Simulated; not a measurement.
# CdTe: energies, forces and stress near the listed structure, part 2 of 2

How do energy, forces, pressure and gap of CdTe change under random distortions, further strains and shifts, swapped elements, distortions that keep the symmetry? Each case is one self-consistent run.

DFT PBE, scalar-relativistic, plane waves, PAW. Earlier steps stand in the parts before.

## Step 7: One element swapped, cell strained: Cd → Mg, first probe

The COD entry's cell or inner coordinates are ideal or old and differ from later refinements, so a difference from it is no clean test against experiment.

The change: Mg takes all sites of Cd, and lengths are scaled by 0.994 as a first guess of the size; strain xx, yy, zz, yz, xz, xy = +1.0, +1.0, +1.0, +0.0, +0.0, +0.0 %.

File input.yaml:

```yaml
crystal:
  lattice:
    - [0.0, 3.2175025686, 3.2175025686]
    - [3.2175025686, 0.0, 3.2175025686]
    - [3.2175025686, 3.2175025686, 0.0]
  atoms:
    - { symbol: Mg, position: [0.0, 0.0, 0.0] }
    - { symbol: Te, position: [0.75, 0.75, 0.75] }
basis:
  ecutwfc: 420
kpoints:
  mp_grid: { grid: [6, 6, 6] }
hamiltonian:
  xc: pbe
scf:
  occupations: { method: gaussian, width: 0.1 }
output:
  forces: true
  stress: true
  eigenvalues: true
```

On the command line:

```
dft run input.yaml --threads 1 --pin off --max-ram 1331MiB --backend cpu --events-out ev --progress --plain --runs-dir out
```

Log, cut to the lines that bear on the results:

```text
Warning: RAYON_NUM_THREADS=1 ignored (pool sized by the plan → 1); use --threads N
[...]
Pseudopotentials: kind: paw
Pseudopotential: Mg, paw, valence charge 10, recommended cutoff 420 eV (normal), Mg.paw
Pseudopotential: Te, paw, valence charge 16, recommended cutoff 420 eV (normal), Te.paw
Functional definition: PBE
[...]
Crystal: 2 atoms, lattice volume = 66.617 Å³
Basis set: ecut = 420 eV, 1291 PW (Γ), exchange–correlation on 64×64×64 points (8 copies of the dense FFT grid, shifted against one another)
Bands: 17, of which v1, the nominal top of the filled ones, is band 13 counted from 1 (12 counted from 0)
Symmetry: 24 space group operations
Space group: F-43m (ITA 216), of the structure as read, at distance tolerance 4.1e-5 Å
k-points: 16 of 216 (time reversal used)
[...]
SCF iter   1: F=—  HF=-8905.514800 eV  |F-HF|=—  |Δ(HF+E_count)|=         —  Δρ=8.24e-4  dr2=7.98e-4  ethr=1.77e-3  ⟨swp⟩=5.8  Hψ=1454  notcnv=0
[...]
SCF iter   6: F=-8905.513201 eV  HF=-8905.513201 eV  |F-HF|=1.17e-9  |Δ(HF+E_count)|=   5.82e-8  Δρ=9.66e-7  dr2=5.18e-10  ethr=1.65e-10  ⟨swp⟩=3.2  Hψ=1193  notcnv=0
[...]
SCF converged after 6 iterations
Free energy (F): -8905.513201 eV
[...]
E sigma→0 (E₀):  -8905.513201 eV
Fermi energy:    5.672593 eV
[...]
--- Forces (eV/Å), atoms counted from 1 ---
  atom   1  Mg    -0.00000000     0.00000000     0.00000000
  atom   2  Te    -0.00000000     0.00000000     0.00000000
[...]
--- Stress (GPa, compression-positive) ---
        1.256958      -0.000000      -0.000000
        0.000000       1.256958       0.000000
       -0.000000       0.000000       1.256958
  P = ⅓ Tr σ = 1.2570 GPa (12.570 kbar)
--- Band table (eV; the first three rows and the last of 16) ---
  k-point 0: bands = ["-70.6224", "-37.3768", "-37.3768", "-37.3768", "-30.6440", "-30.6440", "-30.6440", "-30.6358", "-30.6358", "-5.7978", "4.4302", "4.4302", "4.4302", "6.9106", "9.9220", "9.9220", "9.9220"]
[...]
```

Run time: 3.2 s. Hardware: 1 thread of an Arm CPU, shared host; peak memory 0.3 GiB.

## Step 8: Substitution of an element, cell strained: Cd → Mg

input.yaml, as its differences from that of step 7:

```diff
@@ -11,3 +11,3 @@
 kpoints:
-  mp_grid: { grid: [6, 6, 6] }
+  mp_grid: { grid: [8, 8, 8] }
 hamiltonian:
@@ -15,3 +15,3 @@
 scf:
-  occupations: { method: gaussian, width: 0.1 }
+  occupations: { method: gaussian, width: 0.02 }
 output:
```

On the command line:

```
dft run input.yaml --threads 1 --pin off --max-ram 1331MiB --backend cpu --events-out ev --progress --plain --runs-dir out
```

Log, cut to the lines that bear on the results:

```text
Warning: RAYON_NUM_THREADS=1 ignored (pool sized by the plan → 1); use --threads N
[...]
[... 4 set-up lines as earlier in the session ...]
[...]
Crystal: 2 atoms, lattice volume = 66.617 Å³
Basis set: ecut = 420 eV, 1291 PW (Γ), exchange–correlation on 64×64×64 points (8 copies of the dense FFT grid, shifted against one another)
Bands: 17, of which v1, the nominal top of the filled ones, is band 13 counted from 1 (12 counted from 0)
[... 2 set-up lines as earlier in the session ...]
k-points: 29 of 512 (time reversal used)
[...]
SCF iter   1: F=—  HF=-8905.516309 eV  |F-HF|=—  |Δ(HF+E_count)|=         —  Δρ=8.74e-4  dr2=9.08e-4  ethr=1.77e-3  ⟨swp⟩=6.1  Hψ=2707  notcnv=0
[...]
SCF iter   6: F=-8905.514739 eV  HF=-8905.514739 eV  |F-HF|=1.10e-9  |Δ(HF+E_count)|=   5.72e-8  Δρ=9.88e-7  dr2=4.86e-10  ethr=1.66e-10  ⟨swp⟩=3.0  Hψ=2049  notcnv=0
[...]
SCF converged after 6 iterations
Free energy (F): -8905.514739 eV
[...]
E sigma→0 (E₀):  -8905.514739 eV
Fermi energy:    5.669400 eV
[...]
--- Forces (eV/Å), atoms counted from 1 ---
  atom   1  Mg    -0.00000000     0.00000000     0.00000000
  atom   2  Te    -0.00000000     0.00000000    -0.00000000
[...]
--- Stress (GPa, compression-positive) ---
        1.249243      -0.000000      -0.000000
        0.000000       1.249243       0.000000
       -0.000000       0.000000       1.249243
  P = ⅓ Tr σ = 1.2492 GPa (12.492 kbar)
--- Band table (eV; the first three rows and the last of 29) ---
  k-point 0: bands = ["-70.6214", "-37.3759", "-37.3759", "-37.3759", "-30.6467", "-30.6467", "-30.6467", "-30.6385", "-30.6385", "-5.7993", "4.4289", "4.4289", "4.4289", "6.9097", "9.9216", "9.9216", "9.9216"]
[...]
```

Run time: 5.2 s. Hardware: 1 thread of an Arm CPU, shared host; peak memory 0.32 GiB.

## Step 9: Changed: ecutrho_ratio 9, dispersion d3bj

input.yaml, as its differences from that of step 8:

```diff
@@ -10,2 +10,3 @@
   ecutwfc: 420
+  ecutrho_ratio: 9
 kpoints:
@@ -14,2 +15,3 @@
   xc: pbe
+  dispersion: d3bj
 scf:
@@ -18,3 +20,3 @@
   forces: true
+  eigenvalues: true
   stress: true
-  eigenvalues: true
```

On the command line:

```
dft run input.yaml --threads 1 --pin off --max-ram 1331MiB --backend cpu --events-out ev --progress --plain --runs-dir out
```

Log, cut to the lines that bear on the results:

```text
Warning: RAYON_NUM_THREADS=1 ignored (pool sized by the plan → 1); use --threads N
[...]
[... 4 set-up lines as earlier in the session ...]
[...]
Crystal: 2 atoms, lattice volume = 66.617 Å³
Basis set: ecut = 420 eV, 1291 PW (Γ), exchange–correlation on 96×96×96 points (8 copies of the dense FFT grid, shifted against one another)
Bands: 17, of which v1, the nominal top of the filled ones, is band 13 counted from 1 (12 counted from 0)
[... 2 set-up lines as earlier in the session ...]
k-points: 29 of 512 (time reversal used)
[...]
SCF iter   1: F=—  HF=-8906.105916 eV  |F-HF|=—  |Δ(HF+E_count)|=         —  Δρ=8.75e-4  dr2=9.05e-4  ethr=1.77e-3  ⟨swp⟩=6.1  Hψ=2711  notcnv=0
[...]
SCF iter   6: F=-8906.104318 eV  HF=-8906.104318 eV  |F-HF|=1.14e-9  |Δ(HF+E_count)|=   5.81e-8  Δρ=1.01e-6  dr2=4.82e-10  ethr=1.70e-10  ⟨swp⟩=3.0  Hψ=2049  notcnv=0
[...]
SCF converged after 6 iterations
Free energy (F): -8906.104318 eV
[...]
E sigma→0 (E₀):  -8906.104318 eV
Fermi energy:    5.669399 eV
[...]
--- Forces (eV/Å), atoms counted from 1 ---
  atom   1  Mg    -0.00000000     0.00000000     0.00000000
  atom   2  Te    -0.00000000     0.00000000     0.00000000
[...]
--- Stress (GPa, compression-positive) ---
       -0.409292      -0.000000      -0.000000
       -0.000000      -0.409292       0.000000
       -0.000000       0.000000      -0.409292
  P = ⅓ Tr σ = -0.4093 GPa (-4.093 kbar)
--- Band table (eV; the first three rows and the last of 29) ---
  k-point 0: bands = ["-70.6214", "-37.3759", "-37.3759", "-37.3759", "-30.6467", "-30.6467", "-30.6467", "-30.6385", "-30.6385", "-5.7993", "4.4289", "4.4289", "4.4289", "6.9097", "9.9216", "9.9216", "9.9216"]
[...]
```

Run time: 5.8 s. Hardware: 1 thread of an Arm CPU, shared host; peak memory 0.4 GiB.

| run | ending | energy change | pressure (GPa) | gap (eV) | force (eV/Å) | cycles | time |
| --- | --- | --- | --- | --- | --- | --- | --- |
| step 8 | converged | 0 | 1.2 | 2.48 | 0.00 | 6 | 5.2 s |
| variant | converged | -294.8 meV/atom (offset of the dispersion model) | -0.4 | 2.48 | 0.00 | 6 | 5.8 s |

Changing the numerical grids and dispersion term moves the energy by -294.8 meV/atom, and the pressure goes from 1.2 to -0.4 GPa.

## Step 10: A change within the space group

What differs from the listed cell: strain xx, yy, zz, yz, xz, xy = +1.2, +1.2, +1.2, +0.0, +0.0, +0.0 %.

File input.yaml:

```yaml
crystal:
  lattice:
    - [0.0, 3.2439087, 3.2439087]
    - [3.2439087, 0.0, 3.2439087]
    - [3.2439087, 3.2439087, 0.0]
  atoms:
    - { symbol: Cd, position: [0.0, 0.0, 0.0] }
    - { symbol: Te, position: [0.75, 0.75, 0.75] }
basis:
  ecutwfc: 420
kpoints:
  mp_grid: { grid: [8, 8, 8] }
hamiltonian:
  xc: pbe
scf:
  occupations: { method: gaussian, width: 0.02 }
output:
  forces: true
  stress: true
  eigenvalues: true
```

On the command line:

```
dft run input.yaml --threads 1 --pin off --max-ram 1331MiB --backend cpu --events-out ev --progress --plain --runs-dir out
```

Log, cut to the lines that bear on the results:

```text
Warning: RAYON_NUM_THREADS=1 ignored (pool sized by the plan → 1); use --threads N
[...]
[... 4 set-up lines as earlier in the session ...]
[...]
Crystal: 2 atoms, lattice volume = 68.271 Å³
Basis set: ecut = 420 eV, 1363 PW (Γ), exchange–correlation on 64×64×64 points (8 copies of the dense FFT grid, shifted against one another)
Bands: 22, of which v1, the nominal top of the filled ones, is band 18 counted from 1 (17 counted from 0)
[... 2 set-up lines as earlier in the session ...]
k-points: 29 of 512 (time reversal used)
[...]
SCF iter   1: F=—  HF=-15235.309331 eV  |F-HF|=—  |Δ(HF+E_count)|=         —  Δρ=1.45e-3  dr2=3.56e-3  ethr=1.77e-3  ⟨swp⟩=6.3  Hψ=3048  notcnv=0
[...]
SCF iter   6: F=-15235.308681 eV  HF=-15235.308681 eV  |F-HF|=9.09e-9  |Δ(HF+E_count)|=   1.00e-6  Δρ=2.42e-6  dr2=3.09e-9  ethr=2.78e-10  ⟨swp⟩=6.7  Hψ=2820  notcnv=0
[...]
SCF converged after 6 iterations
Free energy (F): -15235.308681 eV
[...]
E sigma→0 (E₀):  -15235.308681 eV
Fermi energy:    7.797558 eV
[...]
--- Forces (eV/Å), atoms counted from 1 ---
  atom   1  Cd    -0.00000000     0.00000000     0.00000000
  atom   2  Te     0.00000000    -0.00000000    -0.00000000
[...]
--- Stress (GPa, compression-positive) ---
        2.421194      -0.000000      -0.000000
       -0.000000       2.421194       0.000000
       -0.000000       0.000000       2.421194
  P = ⅓ Tr σ = 2.4212 GPa (24.212 kbar)
--- Band table (eV; the first three rows and the last of 29) ---
  k-point 0: bands = ["-94.6899", "-55.7526", "-55.7526", "-55.7526", "-28.5964", "-28.5964", "-28.5964", "-28.5885", "-28.5885", "-3.7391", "-0.8497", "-0.8497", "-0.8497", "-0.5909", "-0.5909", "7.4158", "7.4158", "7.4158", "8.1788", "12.0375", "12.0375", "12.0375"]
[...]
```

Run time: 7.4 s. Hardware: 1 thread of an Arm CPU, shared host; peak memory 0.35 GiB.

## Step 11: Results

What follows sums up all 2 parts.

```
step                                                case  energy (meV/atom)  pressure (GPa)  largest force (eV/Å)  gap on the mesh (eV)
                                listed cell, run earlier                  0             4.2                  0.00                  0.87
   2                          a change within a subgroup             +271.7             7.7                  2.14                  0.88
   5                  a random distortion, cell strained             +164.5            11.6                  0.47                  1.15
   6                a distortion that keeps the symmetry              -33.3             1.6                  0.00                  0.70
   8  substitution of an element, cell strained: Cd → Mg                n/a             1.2                  0.00                  2.48
  10                     a change within the space group              -25.0             2.4                  0.00                  0.76
```

Energies are counted from the listed cell, with the smearing taken to zero. Other atoms or functionals have another zero of energy (n/a). 

What this shows: At the listed geometry the pressure is 4.2 GPa and the largest force 0.00 eV/Å: not this functional's equilibrium. Step 6 lies 33.3 meV/atom under the listed cell, so the listed cell is not the lowest arrangement at this level. The costliest is step 2, at 272 meV/atom. Among the distorted cells of the listed formula and level the largest force, 2.14 eV/Å, comes in step 2, shared by 2 atoms. The pressure is 11.6 GPa in the smallest cell and 1.6 GPa in the largest; between them shape and moved atoms count too. Among the distorted cells of the listed formula and level the gap runs from 0.70 eV to 1.15 eV. These runs have no spin-orbit coupling; with Te it would split and shift bands.

The gaps are Kohn-Sham values of a semilocal functional, not quasiparticle or optical gaps. Such gaps usually fall short of the measured ones; spin-orbit coupling, left out here, narrows gaps with Te, so the two errors partly cancel.
